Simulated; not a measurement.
**Au: a listed cell, distorted in several ways**

How do energy, forces, pressure and gap of Au change under moves of single atoms, random distortions, further strains and shifts, distortions that keep the symmetry, other functionals? Each case is one self-consistent run.

The COD cell was measured well above room temperature, so it is larger than a cold one.

Program: an electronic-structure code. Level of theory: DFT PBEsol, scalar-relativistic, plane waves, PAW. These are calculated values, not measurements.

1 further run of the same task is left out (set aside as unsound or not needed).

## Step 1: The system as given

The structure is cubic, space group Fm-3m (No. 225). The conventional cell has a = 4.091 Å, b = 4.091 Å, c = 4.091 Å, α = 90.00°, β = 90.00°, γ = 90.00°. Au (site symmetry m-3m) is surrounded by 12 Au at 2.89 Å.

Coordinates:

```xyz
1
Lattice="0.0000 2.0455 2.0455 2.0455 0.0000 2.0455 2.0455 2.0455 0.0000" Properties=species:S:1:pos:R:3 pbc="T T T"
Au    0.0000    0.0000    0.0000
```

The structure comes from the Crystallography Open Database.

## Step 2: A change within a subgroup

Against the listed cell: strain xx, yy, zz, yz, xz, xy = +0.5, +0.5, +6.5, +0.0, +0.0, +0.0 %.

File input.yaml:

```yaml
crystal:
  lattice:
    - [0.0, 2.055584315, 2.178314315]
    - [2.055584315, 0.0, 2.178314315]
    - [2.055584315, 2.055584315, 0.0]
  atoms:
    - { symbol: Au, position: [0.0, 0.0, 0.0] }
basis:
  ecutwfc: 420
kpoints:
  mp_grid: { grid: [16, 16, 16] }
hamiltonian:
  xc: pbesol
scf:
  occupations: { method: gaussian, width: 0.1 }
output:
  forces: true
  stress: true
  eigenvalues: true
```

What it wrote, cut to the lines that bear on the results:

```text
Warning: RAYON_NUM_THREADS=1 ignored (pool sized by the plan → 1); use --threads N
[...]
Pseudopotentials: kind: paw
Pseudopotential: Au, paw, valence charge 19, recommended cutoff 420 eV (normal), Au.paw
Functional definition: PBEsol
[...]
Crystal: 1 atoms, lattice volume = 18.409 Å³
Basis set: ecut = 420 eV, 347 PW (Γ), exchange–correlation on 48×48×40 points (8 copies of the dense FFT grid, shifted against one another)
Bands: 14, of which v1, the nominal top of the filled ones, is band 10 counted from 1 (9 counted from 0)
Symmetry: 16 space group operations
Space group: I4/mmm (ITA 139), of the structure as read, at distance tolerance 2.6e-5 Å
k-points: 349 of 4096
[...]
SCF iter   1: F=—  HF=-13007.047920 eV  |F-HF|=—  |Δ(HF+E_count)|=         —  Δρ=6.60e-3  dr2=7.90e-3  ethr=1.77e-3  ⟨swp⟩=4.8  Hψ=24623  notcnv=0
[...]
SCF iter   6: F=-13007.045730 eV  HF=-13007.045730 eV  |F-HF|=1.04e-10  |Δ(HF+E_count)|=  1.09e-11  Δρ=9.71e-7  dr2=1.41e-10  ethr=1.04e-11  ⟨swp⟩=2.4  Hψ=16459  notcnv=0
[...]
SCF converged after 6 iterations
Free energy (F): -13007.045730 eV
[...]
E sigma→0 (E₀):  -13007.044963 eV
Entropy (-TS):   -0.001534 eV (-1.534 meV/atom)
Fermi energy:    18.356939 eV
[...]
--- Forces (eV/Å), atoms counted from 1 ---
  atom   1  Au     0.00000000     0.00000000     0.00000000
[...]
--- Stress (GPa, compression-positive) ---
      -10.521033       0.000000       0.000000
        0.000000     -10.521033       0.000000
        0.000000       0.000000     -11.678197
  P = ⅓ Tr σ = -10.9068 GPa (-109.068 kbar)
--- Band table (eV; the first three rows and the last of 349) ---
  k-point 0: bands = ["-86.8346", "-38.1545", "-38.1545", "-38.1515", "9.2519", "13.7930", "14.2788", "14.2788", "15.1755", "15.6917", "32.9352", "35.9322", "36.7136", "36.7136"]
[...]
```

It took 4.9 s on 1 thread of an Arm CPU, shared host; peak memory 0.34 GiB.

## Step 3: Another functional, on a distorted cell: LDA

What differs from the listed cell: strain xx, yy, zz, yz, xz, xy = +2.3, +2.3, +2.3, +0.0, +0.0, +0.0 %.

File input.yaml:

```yaml
crystal:
  lattice:
    - [0.0, 2.09176921, 2.09176921]
    - [2.09176921, 0.0, 2.09176921]
    - [2.09176921, 2.09176921, 0.0]
  atoms:
    - { symbol: Au, position: [0.0, 0.0, 0.0] }
basis:
  ecutwfc: 420
kpoints:
  mp_grid: { grid: [18, 18, 18] }
hamiltonian:
  xc: lda
scf:
  occupations: { method: gaussian, width: 0.1 }
output:
  forces: true
  stress: true
  eigenvalues: true
  populations: true
```

What it wrote, cut to the lines that bear on the results:

```text
Warning: RAYON_NUM_THREADS=1 ignored (pool sized by the plan → 1); use --threads N
[...]
Pseudopotentials: kind: paw
Pseudopotential: Au, paw, valence charge 19, recommended cutoff 420 eV (normal), Au.paw
Functional definition: SPW92
[...]
Crystal: 1 atoms, lattice volume = 18.305 Å³
Basis set: ecut = 420 eV, 339 PW (Γ)
Bands: 14, of which v1, the nominal top of the filled ones, is band 10 counted from 1 (9 counted from 0)
Symmetry: 48 space group operations
Space group: Fm-3m (ITA 225), of the structure as read, at distance tolerance 2.6e-5 Å
k-points: 195 of 5832
[...]
SCF iter   1: F=—  HF=-12864.871085 eV  |F-HF|=—  |Δ(HF+E_count)|=         —  Δρ=8.38e-3  dr2=8.97e-3  ethr=1.77e-3  ⟨swp⟩=4.7  Hψ=13778  notcnv=0
[...]
SCF iter   6: F=-12864.868424 eV  HF=-12864.868424 eV  |F-HF|=1.82e-12  |Δ(HF+E_count)|=  7.31e-10  Δρ=3.05e-7  dr2=9.48e-12  ethr=2.37e-11  ⟨swp⟩=2.7  Hψ=9210  notcnv=0
[...]
SCF converged after 6 iterations
Free energy (F): -12864.868424 eV
[...]
E sigma→0 (E₀):  -12864.867781 eV
Entropy (-TS):   -0.001286 eV (-1.286 meV/atom)
Fermi energy:    18.269798 eV
[...]
--- Forces (eV/Å), atoms counted from 1 ---
  atom   1  Au     0.00000000     0.00000000    -0.00000000
[...]
--- Stress (GPa, compression-positive) ---
      -14.462078      -0.000000       0.000000
        0.000000     -14.462078       0.000000
        0.000000       0.000000     -14.462078
  P = ⅓ Tr σ = -14.4621 GPa (-144.621 kbar)
--- Band table (eV; the first three rows and the last of 195) ---
  k-point 0: bands = ["-87.0055", "-38.2429", "-38.2429", "-38.2429", "9.1221", "14.0247", "14.0247", "14.0247", "15.3842", "15.3842", "32.8934", "36.4194", "36.4194", "36.4194"]
[...]
--- Löwdin populations: 1 site ---
  site symbol       q [e]
     0     Au     18.8434
  spilling = 0.008244 (of n_electrons = 19.000000)
```

Run time: 3.8 s. Hardware: 1 thread of an Arm CPU, shared host; peak memory 0.3 GiB.

By site:

| atom | Löwdin electrons |
| --- | --- |
| Au1 | 18.84 |

The Löwdin counts miss 0.16 of the 19 electrons, which the atomic orbitals do not span, so they are no charges.

## Step 4: Random moves and strain, cell strained

What differs from the listed cell: strain xx, yy, zz, yz, xz, xy = -1.8, +1.3, +4.0, +0.0, +2.9, +1.1 %.

File input.yaml:

```yaml
crystal:
  lattice:
    - [0.080367695, 2.073625625, 2.12862912]
    - [2.066752745, 0.022684595, 2.18631222]
    - [2.03028148, 2.09483746, 0.05915586]
  atoms:
    - { symbol: Au, position: [0.0, 0.0, 0.0] }
basis:
  ecutwfc: 420
kpoints:
  mp_grid: { grid: [16, 16, 16] }
hamiltonian:
  xc: pbesol
scf:
  occupations: { method: gaussian, width: 0.1 }
output:
  forces: true
  stress: true
  eigenvalues: true
```

What it wrote, cut to the lines that bear on the results:

```text
Warning: RAYON_NUM_THREADS=1 ignored (pool sized by the plan → 1); use --threads N
[...]
Pseudopotentials: kind: paw
Pseudopotential: Au, paw, valence charge 19, recommended cutoff 420 eV (normal), Au.paw
Functional definition: PBEsol
[...]
Crystal: 1 atoms, lattice volume = 17.701 Å³
Basis set: ecut = 420 eV, 337 PW (Γ), exchange–correlation on 40×48×40 points (8 copies of the dense FFT grid, shifted against one another)
Bands: 14, of which v1, the nominal top of the filled ones, is band 10 counted from 1 (9 counted from 0)
Symmetry: 2 space group operations
Space group: P-1 (ITA 2), of the structure as read, at distance tolerance 2.6e-5 Å
k-points: 2052 of 4096
[...]
SCF iter   1: F=—  HF=-13007.081834 eV  |F-HF|=—  |Δ(HF+E_count)|=         —  Δρ=6.60e-3  dr2=7.38e-3  ethr=1.77e-3  ⟨swp⟩=4.7  Hψ=144571  notcnv=0
[...]
SCF iter   6: F=-13007.079776 eV  HF=-13007.079776 eV  |F-HF|=3.64e-12  |Δ(HF+E_count)|=  1.89e-10  Δρ=7.84e-7  dr2=4.71e-11  ethr=1.21e-11  ⟨swp⟩=2.4  Hψ=96618  notcnv=0
[...]
SCF converged after 6 iterations
Free energy (F): -13007.079776 eV
[...]
E sigma→0 (E₀):  -13007.079071 eV
Entropy (-TS):   -0.001409 eV (-1.409 meV/atom)
Fermi energy:    19.447522 eV
[...]
--- Forces (eV/Å), atoms counted from 1 ---
  atom   1  Au     0.00000000     0.00000000     0.00000000
[...]
--- Stress (GPa, compression-positive) ---
       -5.109865      -0.410472      -1.277814
       -0.410472      -5.692241      -0.091768
       -1.277814      -0.091768      -6.473215
  P = ⅓ Tr σ = -5.7584 GPa (-57.584 kbar)
--- Band table (eV; the first three rows and the last of 2052) ---
  k-point 0: bands = ["-85.9510", "-37.2653", "-37.2579", "-37.2513", "9.8766", "14.5952", "14.8340", "15.3147", "16.1768", "16.6069", "33.8155", "36.6898", "37.6559", "38.8101"]
[...]
```

Run time: 30 s. Hardware: 1 thread of an Arm CPU, shared host; peak memory 0.71 GiB.

## Step 5: Random moves and strain, cell strained

The change: strain xx, yy, zz, yz, xz, xy = +4.5, +3.8, +5.3, +0.5, +0.2, -1.0 %.

File input.yaml:

```yaml
crystal:
  lattice:
    - [-0.01607763, 2.132740575, 2.16368899]
    - [2.1420476, -0.010452505, 2.158063865]
    - [2.11721523, 2.10228308, 0.014379865]
  atoms:
    - { symbol: Au, position: [0.0, 0.0, 0.0] }
basis:
  ecutwfc: 420
kpoints:
  mp_grid: { grid: [14, 14, 14] }
hamiltonian:
  xc: pbesol
scf:
  occupations: { method: gaussian, width: 0.1 }
output:
  forces: true
  stress: true
  eigenvalues: true
```

What it wrote, cut to the lines that bear on the results:

```text
Warning: RAYON_NUM_THREADS=1 ignored (pool sized by the plan → 1); use --threads N
[...]
Pseudopotentials: kind: paw
Pseudopotential: Au, paw, valence charge 19, recommended cutoff 420 eV (normal), Au.paw
Functional definition: PBEsol
[...]
Crystal: 1 atoms, lattice volume = 19.543 Å³
Basis set: ecut = 420 eV, 365 PW (Γ), exchange–correlation on 48×48×40 points (8 copies of the dense FFT grid, shifted against one another)
Bands: 14, of which v1, the nominal top of the filled ones, is band 10 counted from 1 (9 counted from 0)
Symmetry: 2 space group operations
Space group: P-1 (ITA 2), of the structure as read, at distance tolerance 2.7e-5 Å
k-points: 1376 of 2744
[...]
SCF iter   1: F=—  HF=-13006.950225 eV  |F-HF|=—  |Δ(HF+E_count)|=         —  Δρ=6.47e-3  dr2=8.37e-3  ethr=1.77e-3  ⟨swp⟩=4.8  Hψ=97054  notcnv=0
[...]
SCF iter   6: F=-13006.947962 eV  HF=-13006.947962 eV  |F-HF|=1.38e-10  |Δ(HF+E_count)|=  2.26e-10  Δρ=1.03e-6  dr2=1.81e-10  ethr=6.37e-12  ⟨swp⟩=2.4  Hψ=64380  notcnv=0
[...]
SCF converged after 6 iterations
Free energy (F): -13006.947962 eV
[...]
E sigma→0 (E₀):  -13006.946953 eV
Entropy (-TS):   -0.002018 eV (-2.018 meV/atom)
Fermi energy:    16.847013 eV
[...]
--- Forces (eV/Å), atoms counted from 1 ---
  atom   1  Au     0.00000000     0.00000000     0.00000000
[...]
--- Stress (GPa, compression-positive) ---
      -16.017633       0.001758      -0.023944
        0.001758     -15.972969      -0.043423
       -0.023944      -0.043423     -16.026770
  P = ⅓ Tr σ = -16.0058 GPa (-160.058 kbar)
--- Band table (eV; the first three rows and the last of 1376) ---
  k-point 0: bands = ["-88.1137", "-39.4514", "-39.4466", "-39.4447", "8.3448", "12.8373", "12.8626", "13.0208", "14.0697", "14.1642", "31.4154", "34.3713", "34.5447", "35.0627"]
[...]
```

Run time: 21 s. Hardware: 1 thread of an Arm CPU, shared host; peak memory 0.59 GiB.

## Step 6: Another functional, on a distorted cell: r2SCAN

The change: strain xx, yy, zz, yz, xz, xy = -0.6, -0.6, -0.6, +0.0, +0.0, +0.0 %.

File input.yaml:

```yaml
crystal:
  lattice:
    - [0.0, 2.03220425, 2.03220425]
    - [2.03220425, 0.0, 2.03220425]
    - [2.03220425, 2.03220425, 0.0]
  atoms:
    - { symbol: Au, position: [0.0, 0.0, 0.0] }
basis:
  ecutwfc: 500
kpoints:
  mp_grid: { grid: [18, 18, 18] }
hamiltonian:
  xc: r2scan
scf:
  occupations: { method: gaussian, width: 0.1 }
output:
  forces: true
  stress: true
  eigenvalues: true
```

What it wrote, cut to the lines that bear on the results:

```text
Warning: RAYON_NUM_THREADS=1 ignored (pool sized by the plan → 1); use --threads N
[...]
Pseudopotentials: kind: paw
Pseudopotential: Au, paw, valence charge 19, recommended cutoff 500 eV (meta_gga), Au.paw
Functional definition: r2SCAN
[...]
Crystal: 1 atoms, lattice volume = 16.785 Å³
Basis set: ecut = 500 eV, 411 PW (Γ), exchange–correlation on 96×96×96 points (64 copies of the dense FFT grid, shifted against one another)
Bands: 14, of which v1, the nominal top of the filled ones, is band 10 counted from 1 (9 counted from 0)
Symmetry: 48 space group operations
Space group: Fm-3m (ITA 225), of the structure as read, at distance tolerance 2.6e-5 Å
k-points: 195 of 5832
[...]
SCF iter   1: F=—  HF=-13163.499666 eV  |F-HF|=—  |Δ(HF+E_count)|=         —  Δρ=1.48e-2  dr2=3.71e-2  dr2_τ=3.44e-3  ethr=1.77e-3  ⟨swp⟩=4.8  Hψ=14094  notcnv=0
[...]
SCF iter   6: F=-13163.492311 eV  HF=-13163.492311 eV  |F-HF|=3.19e-9  |Δ(HF+E_count)|=   4.56e-8  Δρ=7.54e-6  dr2=7.36e-9  dr2_τ=2.54e-10  ethr=5.26e-10  ⟨swp⟩=6.2  Hψ=11705  notcnv=0
[...]
SCF converged after 6 iterations
Free energy (F): -13163.492311 eV
[...]
E sigma→0 (E₀):  -13163.491696 eV
Entropy (-TS):   -0.001231 eV (-1.231 meV/atom)
Fermi energy:    20.901027 eV
[...]
--- Forces (eV/Å), atoms counted from 1 ---
  atom   1  Au     0.00000000     0.00000000     0.00000000
[...]
--- Stress (GPa, compression-positive) ---
        7.767815       0.000000       0.000000
       -0.000000       7.767815       0.000000
        0.000000       0.000000       7.767815
  P = ⅓ Tr σ = 7.7678 GPa (77.678 kbar)
--- Band table (eV; the first three rows and the last of 195) ---
  k-point 0: bands = ["-86.7879", "-37.5455", "-37.5455", "-37.5455", "10.6575", "15.8663", "15.8663", "15.8663", "17.4426", "17.4426", "36.0281", "40.2388", "40.2388", "40.2388"]
[...]
```

Run time: 6.5 s. Hardware: 1 thread of an Arm CPU, shared host; peak memory 0.37 GiB.

(Part 1 of 2 ends here.)
